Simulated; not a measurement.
# CoIr (R-3m): equation of state

How stiff is CoIr in PBE, and what volume does it want? The cell is scaled to several volumes.

Program: an electronic-structure code. These are calculated values, not measurements. Logs are shortened: lines on timing, memory, paths and dates and some standing lists are left out, and cuts for length are marked.

### 1 The crystal as given

The structure is trigonal, space group R-3m (No. 166). Conventional cell: a = 2.648 Å, b = 2.648 Å, c = 12.494 Å, α = 90.00°, β = 90.00°, γ = 120.00°. Around Ir (site symmetry -3m) lie 6 Co at 2.58 Å and 6 Ir at 2.65 Å. Co (site symmetry -3m) is surrounded by 6 Ir at 2.58 Å and 6 Co at 2.65 Å.

The cell comes from a database or a generator and needn't be the stable form of this composition.

### 2 Equation of state, PBE, collinear spin, ferromagnetic start

Potentials or basis: all-electron LAPW, scalar-relativistic.

No new run: the results of the series are fitted here.

What came out:

| Property | Result |
| --- | --- |
| Equilibrium volume | 12.92 Å³/atom |
| Bulk modulus at fixed shape and positions | 252 GPa |
| Pressure derivative of the bulk modulus | 5.4 |

Energy against volume, from the lowest point:
| volume (Å³/atom) | energy (meV/atom) |
| --- | --- |
| 11.890 | 77.39 |
| 12.143 | 42.13 |
| 12.396 | 18.37 |
| 12.649 | 4.73 |
| 12.902 | 0.00 |
| 13.155 | 3.13 |
| 13.408 | 13.27 |

Caveat: the cell was scaled at fixed shape and fractional positions, which overstates the stiffness of a crystal with free parameters, most of all of layers and chains. Spin-orbit coupling is left out, which matters for the levels of Ir.

Run time: a run of the PBE equation of state behind this (2 atoms in its input) took 11 min (wall time) on 2 threads of Intel Xeon Platinum 8375C (Ice Lake). The host was shared, so the time is rough. The program was a development build.
